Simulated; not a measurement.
**InRh: single points about a listed cell**

How do energy, forces, pressure and gap of InRh change under swapped elements, distortions that keep the symmetry? Each case is one self-consistent run.

Program: an electronic-structure code. Level of theory: DFT PBE, scalar-relativistic, plane waves, PAW. These are calculated values, not measurements.

## (1) The structure to begin with

The structure is cubic, space group Pm-3m (No. 221). The conventional cell has a = 3.196 Å, b = 3.196 Å, c = 3.196 Å, α = 90.00°, β = 90.00°, γ = 90.00°. Around In (site symmetry m-3m) lie 8 Rh at 2.77 Å. Rh (site symmetry m-3m) has 8 In at 2.77 Å as nearest neighbours.

Coordinates:

```
In Rh
1.0
     3.19600    0.00000    0.00000
     0.00000    3.19600    0.00000
     0.00000    0.00000    3.19600
In Rh
1 1
Direct
  0.50000 0.50000 0.50000
  0.00000 0.00000 0.00000
```

The structure comes from the Crystallography Open Database.

## (2) A distortion that keeps the symmetry

The change: strain xx, yy, zz, yz, xz, xy = +0.9, +0.9, +0.9, +0.0, +0.0, +0.0 %.

input.yaml

```yaml
crystal:
  lattice:
    - [3.22626612, 0.0, 0.0]
    - [0.0, 3.22626612, 0.0]
    - [0.0, 0.0, 3.22626612]
  atoms:
    - { symbol: In, position: [0.5, 0.5, 0.5] }
    - { symbol: Rh, position: [0.0, 0.0, 0.0] }
basis:
  ecutwfc: 420
kpoints:
  mp_grid: { grid: [14, 14, 14] }
hamiltonian:
  xc: pbe
scf:
  occupations: { method: gaussian, width: 0.1 }
output:
  forces: true
  stress: true
  eigenvalues: true
  populations: true
```

The program printed, shortened:

```text
Warning: RAYON_NUM_THREADS=1 ignored (pool sized by the plan → 1); use --threads N
[...]
Pseudopotentials: kind: paw
Pseudopotential: In, paw, valence charge 13, recommended cutoff 420 eV (normal), In.paw
Pseudopotential: Rh, paw, valence charge 17, recommended cutoff 420 eV (normal), Rh.paw
Functional definition: PBE
[...]
Crystal: 2 atoms, lattice volume = 33.582 Å³
Basis set: ecut = 420 eV, 691 PW (Γ), exchange–correlation on 48×48×48 points (8 copies of the dense FFT grid, shifted against one another)
Bands: 19, of which v1, the nominal top of the filled ones, is band 15 counted from 1 (14 counted from 0)
Symmetry: 48 space group operations
Space group: Pm-3m (ITA 221), of the structure as read, at distance tolerance 3.2e-5 Å
k-points: 120 of 2744
[...]
SCF iter   1: F=—  HF=-12001.525527 eV  |F-HF|=—  |Δ(HF+E_count)|=         —  Δρ=2.59e-3  dr2=1.32e-3  ethr=1.77e-3  ⟨swp⟩=5.7  Hψ=9814  notcnv=0
[...]
SCF iter   6: F=-12001.526131 eV  HF=-12001.526131 eV  |F-HF|=1.16e-10  |Δ(HF+E_count)|=   2.09e-9  Δρ=1.60e-6  dr2=3.98e-10  ethr=1.61e-10  ⟨swp⟩=2.9  Hψ=8514  notcnv=0
[...]
SCF converged after 6 iterations
Free energy (F): -12001.526131 eV
[...]
E sigma→0 (E₀):  -12001.522817 eV
Entropy (-TS):   -0.006630 eV (-3.315 meV/atom)
Fermi energy:    17.588010 eV
[...]
--- Forces (eV/Å), atoms counted from 1 ---
  atom   1  In     0.00000000    -0.00000000    -0.00000000
  atom   2  Rh    -0.00000000     0.00000000    -0.00000000
[...]
--- Stress (GPa, compression-positive) ---
        1.548814       0.000000       0.000000
        0.000000       1.548814       0.000000
        0.000000       0.000000       1.548814
  P = ⅓ Tr σ = 1.5488 GPa (15.488 kbar)
--- Band table (eV; the first three rows and the last of 120) ---
  k-point 0: bands = ["-60.5444", "-28.4634", "-28.4634", "-28.4634", "2.6464", "2.6464", "3.1100", "3.1100", "3.1100", "7.3647", "14.3151", "14.3151", "16.3826", "16.3826", "16.3826", "22.1253", "22.1253", "22.1253", "28.1830"]
[...]
--- Löwdin populations: 2 sites ---
  site symbol       q [e]
     0     In     13.0182
     1     Rh     16.9049
  spilling = 0.002566 (of n_electrons = 30.000000)
```

Wall time 2.5 s (1 thread of an x86-64 CPU, shared host); peak memory 0.41 GiB.

By site:

```
atom  Löwdin electrons
 In1             13.02
 Rh2             16.90
```

## (3) One element swapped: Rh → Pd, probe on a coarse mesh

What differs from the listed cell: Pd takes all sites of Rh, and lengths are scaled by 0.994 as a first guess of the size; strain xx, yy, zz, yz, xz, xy = -0.6, -0.6, -0.6, +0.0, +0.0, +0.0 %.

input.yaml

```yaml
crystal:
  lattice:
    - [3.1580547698, 0.0, 0.0]
    - [0.0, 3.1580547698, 0.0]
    - [0.0, 0.0, 3.1580547698]
  atoms:
    - { symbol: In, position: [0.5, 0.5, 0.5] }
    - { symbol: Pd, position: [0.0, 0.0, 0.0] }
basis:
  ecutwfc: 420
kpoints:
  mp_grid: { grid: [6, 6, 6] }
hamiltonian:
  xc: pbe
scf:
  occupations: { method: gaussian, width: 0.1 }
output:
  forces: true
  stress: true
  eigenvalues: true
```

The program printed, shortened:

```text
Warning: RAYON_NUM_THREADS=1 ignored (pool sized by the plan → 1); use --threads N
[...]
[... 2 set-up lines as earlier in the session ...]
Pseudopotential: Pd, paw, valence charge 18, recommended cutoff 420 eV (normal), Pd.paw
[... 1 set-up line as earlier in the session ...]
[...]
Crystal: 2 atoms, lattice volume = 31.496 Å³
Basis set: ecut = 420 eV, 619 PW (Γ), exchange–correlation on 48×48×48 points (8 copies of the dense FFT grid, shifted against one another)
Bands: 20, of which v1, the nominal top of the filled ones, is band 16 counted from 1 (15 counted from 0)
[... 2 set-up lines as earlier in the session ...]
k-points: 20 of 216
[...]
SCF iter   1: F=—  HF=-12571.359899 eV  |F-HF|=—  |Δ(HF+E_count)|=         —  Δρ=1.35e-3  dr2=4.65e-4  ethr=1.77e-3  ⟨swp⟩=5.8  Hψ=1833  notcnv=0
[...]
SCF iter   6: F=-12571.360459 eV  HF=-12571.360459 eV  |F-HF|=8.55e-11  |Δ(HF+E_count)|=   1.17e-9  Δρ=8.44e-7  dr2=1.20e-10  ethr=3.39e-11  ⟨swp⟩=3.2  Hψ=1441  notcnv=0
[...]
SCF converged after 6 iterations
Free energy (F): -12571.360459 eV
[...]
E sigma→0 (E₀):  -12571.358936 eV
Entropy (-TS):   -0.003047 eV (-1.524 meV/atom)
Fermi energy:    19.285669 eV
[...]
--- Forces (eV/Å), atoms counted from 1 ---
  atom   1  In     0.00000000    -0.00000000     0.00000000
  atom   2  Pd    -0.00000000     0.00000000     0.00000000
[...]
--- Stress (GPa, compression-positive) ---
       22.654755       0.000000       0.000000
        0.000000      22.654755       0.000000
        0.000000       0.000000      22.654755
  P = ⅓ Tr σ = 22.6548 GPa (226.548 kbar)
--- Band table (eV; the first three rows and the last of 20) ---
  k-point 0: bands = ["-65.7093", "-31.4610", "-31.4610", "-31.4610", "3.9135", "3.9135", "4.4706", "4.4706", "4.4706", "8.2068", "14.7875", "14.7875", "16.6131", "16.6131", "16.6131", "23.5960", "23.5960", "23.5960", "30.0499", "30.5243"]
[...]
```

It took 0.6 s on 1 thread of an x86-64 CPU, shared host; peak memory 0.35 GiB.

## (4) One element swapped: Rh → Pd

input.yaml, as its differences from that of step 3:

```diff
@@ -11,3 +11,3 @@
 kpoints:
-  mp_grid: { grid: [6, 6, 6] }
+  mp_grid: { grid: [14, 14, 14] }
 hamiltonian:
```

The program printed, shortened:

```text
Warning: RAYON_NUM_THREADS=1 ignored (pool sized by the plan → 1); use --threads N
[...]
[... 4 set-up lines as earlier in the session ...]
[...]
Crystal: 2 atoms, lattice volume = 31.496 Å³
Basis set: ecut = 420 eV, 619 PW (Γ), exchange–correlation on 48×48×48 points (8 copies of the dense FFT grid, shifted against one another)
Bands: 20, of which v1, the nominal top of the filled ones, is band 16 counted from 1 (15 counted from 0)
[... 2 set-up lines as earlier in the session ...]
k-points: 120 of 2744
[...]
SCF iter   1: F=—  HF=-12571.394803 eV  |F-HF|=—  |Δ(HF+E_count)|=         —  Δρ=1.64e-3  dr2=5.91e-4  ethr=1.77e-3  ⟨swp⟩=5.7  Hψ=10899  notcnv=0
[...]
SCF iter   6: F=-12571.395294 eV  HF=-12571.395294 eV  |F-HF|=1.42e-9  |Δ(HF+E_count)|=   1.08e-9  Δρ=3.13e-6  dr2=1.88e-9  ethr=7.01e-11  ⟨swp⟩=3.0  Hψ=9022  notcnv=0
[...]
SCF converged after 6 iterations
Free energy (F): -12571.395294 eV
[...]
E sigma→0 (E₀):  -12571.393850 eV
Entropy (-TS):   -0.002889 eV (-1.444 meV/atom)
Fermi energy:    19.302803 eV
[...]
--- Forces (eV/Å), atoms counted from 1 ---
  atom   1  In     0.00000000    -0.00000000    -0.00000000
  atom   2  Pd    -0.00000000     0.00000000     0.00000000
[...]
--- Stress (GPa, compression-positive) ---
       22.454367       0.000000       0.000000
       -0.000000      22.454367       0.000000
        0.000000       0.000000      22.454367
  P = ⅓ Tr σ = 22.4544 GPa (224.544 kbar)
--- Band table (eV; the first three rows and the last of 120) ---
  k-point 0: bands = ["-65.6706", "-31.4238", "-31.4238", "-31.4238", "3.8899", "3.8899", "4.4467", "4.4467", "4.4467", "8.2031", "14.8132", "14.8132", "16.6422", "16.6422", "16.6422", "23.5928", "23.5928", "23.5928", "30.0512", "30.5254"]
[...]
```

Run time: 2 s. Hardware: 1 thread of an x86-64 CPU, shared host; peak memory 0.41 GiB.

## (5) A distortion that keeps the symmetry

The change: strain xx, yy, zz, yz, xz, xy = -2.3, -2.3, -2.3, +0.0, +0.0, +0.0 %.

input.yaml

```yaml
crystal:
  lattice:
    - [3.12357864, 0.0, 0.0]
    - [0.0, 3.12357864, 0.0]
    - [0.0, 0.0, 3.12357864]
  atoms:
    - { symbol: In, position: [0.5, 0.5, 0.5] }
    - { symbol: Rh, position: [0.0, 0.0, 0.0] }
basis:
  ecutwfc: 420
kpoints:
  mp_grid: { grid: [14, 14, 14] }
hamiltonian:
  xc: pbe
scf:
  occupations: { method: gaussian, width: 0.1 }
output:
  forces: true
  stress: true
  eigenvalues: true
  populations: true
```

The program printed, shortened:

```text
Warning: RAYON_NUM_THREADS=1 ignored (pool sized by the plan → 1); use --threads N
[...]
[... 4 set-up lines as earlier in the session ...]
[...]
Crystal: 2 atoms, lattice volume = 30.476 Å³
Basis set: ecut = 420 eV, 619 PW (Γ), exchange–correlation on 48×48×48 points (8 copies of the dense FFT grid, shifted against one another)
Bands: 19, of which v1, the nominal top of the filled ones, is band 15 counted from 1 (14 counted from 0)
[... 1 set-up line as earlier in the session ...]
Space group: Pm-3m (ITA 221), of the structure as read, at distance tolerance 3.1e-5 Å
k-points: 120 of 2744
[...]
SCF iter   1: F=—  HF=-12001.322699 eV  |F-HF|=—  |Δ(HF+E_count)|=         —  Δρ=2.69e-3  dr2=2.09e-3  ethr=1.77e-3  ⟨swp⟩=5.6  Hψ=9837  notcnv=0
[...]
SCF converged after 6 iterations
Free energy (F): -12001.323081 eV
[...]
E sigma→0 (E₀):  -12001.320201 eV
Entropy (-TS):   -0.005760 eV (-2.880 meV/atom)
Fermi energy:    19.893443 eV
[...]
--- Forces (eV/Å), atoms counted from 1 ---
  atom   1  In     0.00000000    -0.00000000     0.00000000
  atom   2  Rh    -0.00000000    -0.00000000    -0.00000000
[...]
--- Stress (GPa, compression-positive) ---
       21.218906      -0.000000      -0.000000
       -0.000000      21.218906       0.000000
       -0.000000       0.000000      21.218906
  P = ⅓ Tr σ = 21.2189 GPa (212.189 kbar)
--- Band table (eV; the first three rows and the last of 120) ---
  k-point 0: bands = ["-58.4758", "-26.4042", "-26.4042", "-26.4042", "4.6066", "4.6066", "5.2215", "5.2215", "5.2215", "8.8236", "16.1236", "16.1236", "18.5149", "18.5149", "18.5149", "24.6268", "24.6268", "24.6268", "31.9210"]
[...]
--- Löwdin populations: 2 sites ---
  site symbol       q [e]
     0     In     13.0016
     1     Rh     16.9170
  spilling = 0.002711 (of n_electrons = 30.000000)
```

Wall time 2.3 s (1 thread of an x86-64 CPU, shared host); peak memory 0.4 GiB.

By site:

```
atom  Löwdin electrons
 In1             13.00
 Rh2             16.92
```

## (6) A distortion that keeps the symmetry

The change: strain xx, yy, zz, yz, xz, xy = -3.4, -3.4, -3.4, +0.0, +0.0, +0.0 %.

input.yaml, as its differences from that of step 5:

```diff
@@ -2,5 +2,5 @@
   lattice:
-    - [3.12357864, 0.0, 0.0]
-    - [0.0, 3.12357864, 0.0]
-    - [0.0, 0.0, 3.12357864]
+    - [3.08727208, 0.0, 0.0]
+    - [0.0, 3.08727208, 0.0]
+    - [0.0, 0.0, 3.08727208]
   atoms:
@@ -20,2 +20 @@
   eigenvalues: true
-  populations: true
```

The program printed, shortened:

```text
Warning: RAYON_NUM_THREADS=1 ignored (pool sized by the plan → 1); use --threads N
[...]
[... 4 set-up lines as earlier in the session ...]
[...]
Crystal: 2 atoms, lattice volume = 29.426 Å³
Basis set: ecut = 420 eV, 587 PW (Γ), exchange–correlation on 48×48×48 points (8 copies of the dense FFT grid, shifted against one another)
Bands: 19, of which v1, the nominal top of the filled ones, is band 15 counted from 1 (14 counted from 0)
[... 2 set-up lines as earlier in the session ...]
k-points: 120 of 2744
[...]
SCF iter   1: F=—  HF=-12001.153242 eV  |F-HF|=—  |Δ(HF+E_count)|=         —  Δρ=2.60e-3  dr2=1.98e-3  ethr=1.77e-3  ⟨swp⟩=5.5  Hψ=9759  notcnv=0
[...]
SCF iter   6: F=-12001.153625 eV  HF=-12001.153625 eV  |F-HF|=1.26e-9  |Δ(HF+E_count)|=   3.25e-9  Δρ=3.42e-6  dr2=2.04e-9  ethr=2.43e-10  ⟨swp⟩=2.4  Hψ=8347  notcnv=0
[...]
SCF converged after 6 iterations
Free energy (F): -12001.153625 eV
[...]
E sigma→0 (E₀):  -12001.150871 eV
Entropy (-TS):   -0.005507 eV (-2.753 meV/atom)
Fermi energy:    20.786690 eV
[...]
--- Forces (eV/Å), atoms counted from 1 ---
  atom   1  In     0.00000000    -0.00000000    -0.00000000
  atom   2  Rh    -0.00000000    -0.00000000    -0.00000000
[...]
--- Stress (GPa, compression-positive) ---
       30.774334      -0.000000       0.000000
        0.000000      30.774334       0.000000
        0.000000       0.000000      30.774334
  P = ⅓ Tr σ = 30.7743 GPa (307.743 kbar)
--- Band table (eV; the first three rows and the last of 120) ---
  k-point 0: bands = ["-57.6765", "-25.6089", "-25.6089", "-25.6089", "5.3445", "5.3445", "6.0244", "6.0244", "6.0244", "9.3916", "16.8230", "16.8230", "19.3401", "19.3401", "19.3401", "25.5914", "25.5914", "25.5914", "33.3552"]
[...]
```

Run time: 1.8 s. Hardware: 1 thread of an x86-64 CPU, shared host; peak memory 0.42 GiB.

## (7) Summary of results

```
step                                  case  energy (meV/atom)  pressure (GPa)  largest force (eV/Å)  gap on the mesh (eV)
   2  a distortion that keeps the symmetry               +0.0             1.5                  0.00                  0.00
   4          one element swapped: Rh → Pd                n/a            22.5                  0.00                  0.00
   5  a distortion that keeps the symmetry             +101.3            21.2                  0.00                  0.00
   6  a distortion that keeps the symmetry             +186.0            30.8                  0.00                  0.00
```

Energies are counted from step 2, with the smearing taken to zero. Other atoms or functionals have another zero of energy (n/a). A gap of 0.00 means a metal on the mesh.

In words: The distorted cells of the listed formula and level are metallic on the mesh. After the swap in step 4 the pressure is 22.5 GPa, so the guessed size was too small.
